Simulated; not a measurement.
**Cl2FHMoO2: one molecule under many settings**

How do the results and run time of Cl2FHMoO2 respond when the settings are drawn wide?

Program: an electronic-structure code, Gaussian basis. Level of theory: the settings change from run to run. These are calculated values, not measurements.

1 further run of the same task is left out (for a known fault of the program). Runs told in other sessions of the task aren't counted.

### Step 1. The geometry

An earlier PBE0-D4 in a triple-zeta def2 set relaxation fixed the geometry. Mo takes a core potential in def2 sets; no spin-orbit term is included.

SMILES `[O]=[Mo]([OH])([F])([Cl])[Cl]`, 7 atoms, charge 0, spin multiplicity 1.

Atoms are counted from 1 here; the program's logs count them from 0.

Bond lengths: O1–Mo2 1.641 Å, Mo2–O3 1.852 Å, Mo2–F4 1.854 Å, Mo2–Cl5 2.283 Å, Mo2–Cl6 2.293 Å, O3–H7 0.963 Å. Angles: O1–Mo2–O3 102.7°, O1–Mo2–F4 108.6°, O1–Mo2–Cl5 103.0°, O1–Mo2–Cl6 106.4°, O3–Mo2–F4 87.2°, O3–Mo2–Cl5 154.4°, O3–Mo2–Cl6 87.4°, F4–Mo2–Cl5 84.0°, F4–Mo2–Cl6 144.9°, Cl5–Mo2–Cl6 86.1°, Mo2–O3–H7 128.1°.

### Step 2. BHLYP/x2c-TZVPPall

Options: charge +1, multiplicity 2, a grid of angular degree 23, a point charge of 1.00 e beside it, D3(BJ) dispersion, high accuracy.

The input, in.yaml:

```yaml
crystal:
  periodic: [false, false, false]
  atoms:
    - {symbol: O, position_ang: [-1.877102, -0.182593, 0.268003]}
    - {symbol: Mo, position_ang: [-0.311264, 0.049144, -0.164320]}
    - {symbol: O, position_ang: [0.607117, -0.988037, 1.064558]}
    - {symbol: F, position_ang: [0.143505, -1.218293, -1.438814]}
    - {symbol: Cl, position_ang: [-0.477863, 1.448945, -1.960290]}
    - {symbol: Cl, position_ang: [0.417250, 1.885479, 0.999389]}
    - {symbol: H, position_ang: [1.559457, -1.062745, 1.185675]}
basis:
  gaussian: {orbitals: x2c-TZVPPall, final_grid: {core_spheres: 8, valence_spheres: 7, degree: 23}, point_charges: [{charge: 1.00, position_ang: [5.357, 0.567, -0.771]}]}
total_charge: 1
magnetization: {spin_polarized: true, initial_magnetization: 1}
hamiltonian: {xc: {name: BHLYP}, dispersion: d3bj}
accuracy: high
output: {forces: true}
```

The run is started by

```console
$ dft run in.yaml --threads 4 --pin off --events-out ev --progress --plain --max-ram 10444MiB
```

The log of the run, shortened:

```text
Functional definition: BHLYP
  name "BHLYP"
  cite "Becke, J. Chem. Phys. 98, 1372 (1993) doi:10.1063/1.464304"
  cite "Becke, Phys. Rev. A 38, 3098 (1988) doi:10.1103/PhysRevA.38.3098"
  cite "Lee, Yang & Parr, Phys. Rev. B 37, 785 (1988) doi:10.1103/PhysRevB.37.785"
[...]
4470 factors; integrals over basis functions are off by at most 5.3e-8 eV
[...]
mean field -142110.79113450 eV, -5222.4752480391 hartree, gradient 9.0e-8 eV, S^2 0.800836; 6 other end points of the search recorded, 0 dependent functions left out
[...]
reference -142110.79116674 eV, -5222.4752492238 hartree; 51, 50 occupied and 219, 220 virtual orbitals, 4470 factors
Total energy: -142111.20857009 eV, -5222.4905885139 hartree
Relativity: scalar
Atom 0 at    -1.877102    -0.182593     0.268003 Å, force     2.372286     0.510515    -0.733844 eV/Å
Atom 1 at    -0.311264     0.049144    -0.164320 Å, force    -2.023920    -4.550058     1.999785 eV/Å
Atom 2 at     0.607117    -0.988037     1.064558 Å, force    -0.096715     1.004494    -0.640996 eV/Å
Atom 3 at     0.143505    -1.218293    -1.438814 Å, force    -0.305499     1.090596     0.398403 eV/Å
Atom 4 at    -0.477863     1.448945    -1.960290 Å, force     0.191887     1.298267    -0.331247 eV/Å
Atom 5 at     0.417250     1.885479     0.999389 Å, force    -0.137824     0.873045    -0.699486 eV/Å
Atom 6 at     1.559457    -1.062745     1.185675 Å, force    -0.454527    -0.247791     0.112492 eV/Å
Dipole moment:     0.288771     0.525774     0.098919 e Å
```

Wall time 24 s (4 threads of AMD EPYC 9R45, shared host); peak memory 2.7 GiB.

Largest force 5.366 eV/Å, ⟨S²⟩ 0.801.

### Step 3. wB97M-V/def2-TZVPP

Options: multiplicity 3, a grid of angular degree 23, finite nuclei.

in.yaml, as its differences from that of step 2:

```diff
@@ -11,7 +11,5 @@
 basis:
-  gaussian: {orbitals: x2c-TZVPPall, final_grid: {core_spheres: 8, valence_spheres: 7, degree: 23}, point_charges: [{charge: 1.00, position_ang: [5.357, 0.567, -0.771]}]}
-total_charge: 1
-magnetization: {spin_polarized: true, initial_magnetization: 1}
-hamiltonian: {xc: {name: BHLYP}, dispersion: d3bj}
-accuracy: high
+  gaussian: {orbitals: def2-TZVPP, final_grid: {core_spheres: 8, valence_spheres: 7, degree: 23}, nuclear_model: gaussian}
+magnetization: {spin_polarized: true, initial_magnetization: 2}
+hamiltonian: {xc: {name: wB97M-V}}
 output: {forces: true}
```

The command is unchanged.

The log of the run, shortened:

```text
Functional definition: wB97M-V
  name "wB97M-V"
  cite "Mardirossian & Head-Gordon, J. Chem. Phys. 144, 214110 (2016) doi:10.1063/1.4952647"
  cite "Becke, J. Chem. Phys. 107, 8554 (1997) doi:10.1063/1.475007"
  cite "Vydrov & Van Voorhis, J. Chem. Phys. 133, 244103 (2010) doi:10.1063/1.3521275"
  # Of w^i u^j: cxij and so on, Table III.
[...]
  gx(w, u) = 1 - cx + cx01*u + cx10*w
  gss(w, u) = css00 + css04*u^4 + css10*w + css20*w^2 + css43*w^4*u^3
  gos(w, u) = cos00 + cos10*w + (cos20 + cos21*u)*w^2 + (cos60 + cos61*u)*w^6
[...]
      + integral(e_c_pw_mod_opposite_spin*gos(b97_w_opposite, b97_u_opposite)) + vv10(b, c)
1463 factors; their error is unknown
252 factors; integrals over basis functions are off by at most 2.7e-5 eV
[...]
mean field -33729.70935279 eV, -1239.5439558968 hartree, gradient 2.2e-5 eV, S^2 2.010205; 6 other end points of the search recorded, 0 dependent functions left out
[...]
reference -33729.70943659 eV, -1239.5439589764 hartree; 38, 36 occupied and 209, 211 virtual orbitals, 1463 factors
Total energy: -33729.70943659 eV, -1239.5439589764 hartree
Atom 0 at    -1.877102    -0.182593     0.268003 Å, force     0.174671     0.233893    -0.044074 eV/Å
Atom 1 at    -0.311264     0.049144    -0.164320 Å, force    -2.632242    -1.596644     0.340632 eV/Å
Atom 2 at     0.607117    -0.988037     1.064558 Å, force     1.634196    -0.937785     1.384570 eV/Å
Atom 3 at     0.143505    -1.218293    -1.438814 Å, force     0.407847    -0.580878    -0.763952 eV/Å
Atom 4 at    -0.477863     1.448945    -1.960290 Å, force     0.295909     1.646480    -0.864148 eV/Å
Atom 5 at     0.417250     1.885479     0.999389 Å, force     0.365937     1.257690    -0.076958 eV/Å
Atom 6 at     1.559457    -1.062745     1.185675 Å, force    -0.246318    -0.022754     0.023930 eV/Å
Dipole moment:     0.504816     0.455772     0.166337 e Å
```

Run time: 16 s. Hardware: 4 threads of AMD EPYC 9R45, shared host; peak memory 1.6 GiB.

Largest force 3.097 eV/Å, dipole 3.36 D, ⟨S²⟩ 2.010.

### Step 4. PBE0/ANO-RCC-VTZP

Options: D3(BJ) with three-body dispersion, high accuracy.

in.yaml, as its differences from that of step 3:

```diff
@@ -11,5 +11,4 @@
 basis:
-  gaussian: {orbitals: def2-TZVPP, final_grid: {core_spheres: 8, valence_spheres: 7, degree: 23}, nuclear_model: gaussian}
-magnetization: {spin_polarized: true, initial_magnetization: 2}
-hamiltonian: {xc: {name: wB97M-V}}
-output: {forces: true}
+  gaussian: {orbitals: ANO-RCC-VTZP}
+hamiltonian: {xc: {name: PBE0}, dispersion: d3bjatm}
+accuracy: high
```

The command is unchanged.

The log of the run:

```text
Functional definition: PBE0
  name "PBE0"
  cite "Adamo & Barone, J. Chem. Phys. 110, 6158 (1999) doi:10.1063/1.478522"
  cite "Perdew, Burke & Ernzerhof, Phys. Rev. Lett. 77, 3865 (1996) doi:10.1103/PhysRevLett.77.3865"
  parent pbe
  parameter a = 0.25
  parameter kappa = 0.804
  parameter beta = 0.06672455060314922
  exchange = (1 - a)*pbe_x(kappa = kappa, mu = beta*pi^2/3) + a*exact_x
  correlation = pbe_c(beta = beta)
4581 factors; integrals over basis functions are off by at most 4.7e-9 eV
mean field evaluation 1: about -142089.0636 eV, gradient 9.7e1 eV
mean field evaluation 2: about -141841.1382 eV, gradient 3.8e2 eV
mean field evaluation 4: about -142101.7594 eV, gradient 3.6e1 eV
mean field evaluation 8: about -142103.7882 eV, gradient 4.2e-1 eV
mean field evaluation 16: about -142104.0163 eV, gradient 2.2e-3 eV
mean field -142104.01626905 eV, -5222.2262763259 hartree, gradient 3.6e-8 eV, S^2 0.000000; 0 other end points of the search recorded, 0 dependent functions left out
reference -142104.01627430 eV, -5222.2262765188 hartree; 51, 51 occupied and 189, 189 virtual orbitals, 4581 factors
Total energy: -142104.23724843 eV, -5222.2343971682 hartree
Relativity: scalar
```

Wall time 56 s (4 threads of AMD EPYC 9R45, shared host); peak memory 2.3 GiB.

### Step 5. wB97X-V/def2-SVPD

in.yaml, as its differences from that of step 4:

```diff
@@ -11,4 +11,4 @@
 basis:
-  gaussian: {orbitals: ANO-RCC-VTZP}
-hamiltonian: {xc: {name: PBE0}, dispersion: d3bjatm}
-accuracy: high
+  gaussian: {orbitals: def2-SVPD}
+hamiltonian: {xc: {name: wB97X-V}}
+output: {forces: true}
```

Same command.

The log of the run, shortened:

```text
Functional definition: wB97X-V
  name "wB97X-V"
  cite "Mardirossian & Head-Gordon, Phys. Chem. Chem. Phys. 16, 9904 (2014) doi:10.1039/C3CP54374A"
  cite "Becke, J. Chem. Phys. 107, 8554 (1997) doi:10.1063/1.475007"
  cite "Vydrov & Van Voorhis, J. Chem. Phys. 133, 244103 (2010) doi:10.1063/1.3521275"
[...]
      + integral(e_c_pw_opposite_spin*poly(b97_u_opposite, cos0, cos1)) + vv10(b, c)
1559 factors; integrals over basis functions are off by at most 1.1e-3 eV
478 factors; integrals over basis functions are off by at most 2.2e-5 eV
[...]
mean field -33713.54199662 eV, -1238.9498165162 hartree, gradient 8.0e-5 eV, S^2 0.000000; 0 other end points of the search recorded, 0 dependent functions left out
[...]
reference -33713.54199386 eV, -1238.9498164147 hartree; 37, 37 occupied and 128, 128 virtual orbitals, 1559 factors
Total energy: -33713.54199386 eV, -1238.9498164147 hartree
Atom 0 at    -1.877102    -0.182593     0.268003 Å, force     0.524955     0.062583    -0.149878 eV/Å
Atom 1 at    -0.311264     0.049144    -0.164320 Å, force    -0.570863    -0.470313     0.356867 eV/Å
Atom 2 at     0.607117    -0.988037     1.064558 Å, force    -0.210050     0.133229    -0.112356 eV/Å
Atom 3 at     0.143505    -1.218293    -1.438814 Å, force    -0.007590    -0.060827    -0.098052 eV/Å
Atom 4 at    -0.477863     1.448945    -1.960290 Å, force    -0.016645     0.172624    -0.211731 eV/Å
Atom 5 at     0.417250     1.885479     0.999389 Å, force     0.087210     0.213811     0.135051 eV/Å
Atom 6 at     1.559457    -1.062745     1.185675 Å, force     0.192982    -0.051107     0.080099 eV/Å
Dipole moment:     0.404466    -0.229596     0.270808 e Å
```

Run time: 4.1 s. Hardware: 4 threads of AMD EPYC 9R45, shared host; peak memory 0.75 GiB.

Largest force 0.821 eV/Å, dipole 2.59 D.

### Step 6. wB97/def2-SVP

This run has atoms shaken by 0.08 Å, high accuracy.

The input, in.yaml:

```yaml
crystal:
  periodic: [false, false, false]
  atoms:
    - {symbol: O, position_ang: [-1.876931, -0.161059, 0.364450]}
    - {symbol: Mo, position_ang: [-0.334064, 0.120911, -0.262871]}
    - {symbol: O, position_ang: [0.691820, -1.014328, 1.063824]}
    - {symbol: F, position_ang: [0.189545, -1.274310, -1.380194]}
    - {symbol: Cl, position_ang: [-0.508792, 1.521995, -1.920321]}
    - {symbol: Cl, position_ang: [0.369157, 1.934698, 1.112836]}
    - {symbol: H, position_ang: [1.604760, -0.988800, 1.089962]}
basis:
  gaussian: {orbitals: def2-SVP}
hamiltonian: {xc: {name: wB97}}
accuracy: high
output: {forces: true}
```

Same command.

The log of the run, shortened:

```text
Functional definition: wB97
  name "wB97"
  cite "Chai & Head-Gordon, J. Chem. Phys. 128, 084106 (2008) doi:10.1063/1.2834918"
  cite "Becke, J. Chem. Phys. 107, 8554 (1997) doi:10.1063/1.475007"
[...]
  # The coefficients of nought are those of the uniform gas.
[...]
      + integral(e_c_pw_opposite_spin*poly(b97_u_opposite, 1, cos1, cos2, cos3, cos4))
2459 factors; integrals over basis functions are off by at most 2.0e-8 eV
627 factors; integrals over basis functions are off by at most 1.7e-9 eV
[...]
mean field -33717.48360341 eV, -1239.0946678939 hartree, gradient 5.6e-8 eV, S^2 0.000000; 0 other end points of the search recorded, 0 dependent functions left out
[...]
reference -33717.48360178 eV, -1239.0946678340 hartree; 37, 37 occupied and 77, 77 virtual orbitals, 2459 factors
Total energy: -33717.48360178 eV, -1239.0946678340 hartree
Atom 0 at    -1.876931    -0.161059     0.364450 Å, force     3.512917     0.667931    -2.057939 eV/Å
Atom 1 at    -0.334064     0.120911    -0.262871 Å, force    -1.324611    -3.432001     5.976256 eV/Å
Atom 2 at     0.691820    -1.014328     1.063824 Å, force    -4.818453     1.861363    -1.822315 eV/Å
Atom 3 at     0.189545    -1.274310    -1.380194 Å, force    -0.467119     0.761016    -0.244176 eV/Å
Atom 4 at    -0.508792     1.521995    -1.920321 Å, force    -0.158317     0.785083    -1.152393 eV/Å
Atom 5 at     0.369157     1.934698     1.112836 Å, force    -0.162636    -0.751346    -0.787394 eV/Å
Atom 6 at     1.604760    -0.988800     1.089962 Å, force     3.418218     0.107955     0.087961 eV/Å
Dipole moment:     0.259854     0.034191    -0.261705 e Å
```

Wall time 6.5 s (4 threads of AMD EPYC 9R45, shared host); peak memory 0.77 GiB.

Largest force 7.018 eV/Å, dipole 1.78 D.

(Part 1 of 2 ends here.)
